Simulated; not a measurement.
# Al3GaN4: the cost of one run

Computed with an electronic-structure code (DFT PBE, scalar-relativistic, plane waves, PAW, unless a step's input says otherwise).

2 further runs of the same task are left out: 2 set aside as unsound or not needed.

## (1) The structure to begin with

The structure is monoclinic, space group Pm (No. 6). The conventional cell has a = 5.038 Å, b = 3.125 Å, c = 5.411 Å, α = 90.00°, β = 90.04°, γ = 90.00°. Around Al (site symmetry m) lie 4 N at 1.87 to 1.90 Å. Al (site symmetry m) is surrounded by 4 N at 1.89 to 1.90 Å. Ga (site symmetry m) has 4 N at 1.93 to 1.96 Å as nearest neighbours. Around N (site symmetry m) lie 3 Al at 1.89 Å and 1 Ga at 1.96 Å. Around N (site symmetry m) lie 4 Al at 1.90 Å. Around N (site symmetry m) lie 2 Al at 1.87 to 1.89 Å and 2 Ga at 1.93 Å. Around N (site symmetry m) lie 3 Al at 1.89 to 1.90 Å and 1 Ga at 1.95 Å.

Structure file:

```
Al Ga N
1.0
     5.03769    0.00000    0.00000
     0.00000    3.12544    0.00000
    -0.00336    0.00000    5.41117
Al Ga N
3 1 4
Direct
  0.50010 0.50000 0.16728
  0.00076 0.50000 0.83496
  0.00089 0.00000 0.33158
  0.49971 0.00000 0.66616
  0.11014 0.00000 0.66630
  0.12259 0.50000 0.16717
  0.62590 0.50000 0.84128
  0.62351 0.00000 0.32526
```

This is candidate A: structure listed in a database for this formula (Pm, No. 6).

(A quick probe on a coarse mesh, which set the mesh and smearing, is not shown.)

## (3) Rough relaxation on the coarse mesh (candidate A)

input.yaml reads:

```yaml
crystal:
  lattice:
    - [5.0376935905, 0.0, 0.0]
    - [0.0, 3.12543778, 0.0]
    - [-0.0033559659, 0.0, 5.4111720837]
  atoms:
    - { symbol: Al, position: [0.50009873, 0.5, 0.16728039] }
    - { symbol: Al, position: [0.00076357, 0.5, 0.83496431] }
    - { symbol: Al, position: [0.00088655, 0.0, 0.3315828] }
    - { symbol: Ga, position: [0.49971489, 0.0, 0.66616374] }
    - { symbol: "N", position: [0.11013543, 0.0, 0.66629554] }
    - { symbol: "N", position: [0.12258652, 0.5, 0.16717386] }
    - { symbol: "N", position: [0.62590355, 0.5, 0.84127752] }
    - { symbol: "N", position: [0.62350976, 0.0, 0.32526284] }
basis:
  ecutwfc: 420
kpoints:
  mp_grid: { grid: [4, 6, 4] }
hamiltonian:
  xc: pbe
scf:
  occupations: { method: gaussian, width: 0.1 }
  lower_state_search: "off"
output:
  forces: true
  stress: true
  eigenvalues: true
relax:
  adjacent_minimum: "off"
  f_tol: 0.04
  max_steps: 70
  cell: { stress_tol: 0.4 }
```

Command:

```console
$ dft run input.yaml --threads 1 --pin off --max-ram 2560MiB --backend cpu --events-out ev --progress --plain --runs-dir out
```

Q: Estimate wall time and peak memory on 1 thread of Arm Neoverse V2, shared host.

About 43 s, with a peak of 0.37 GiB.
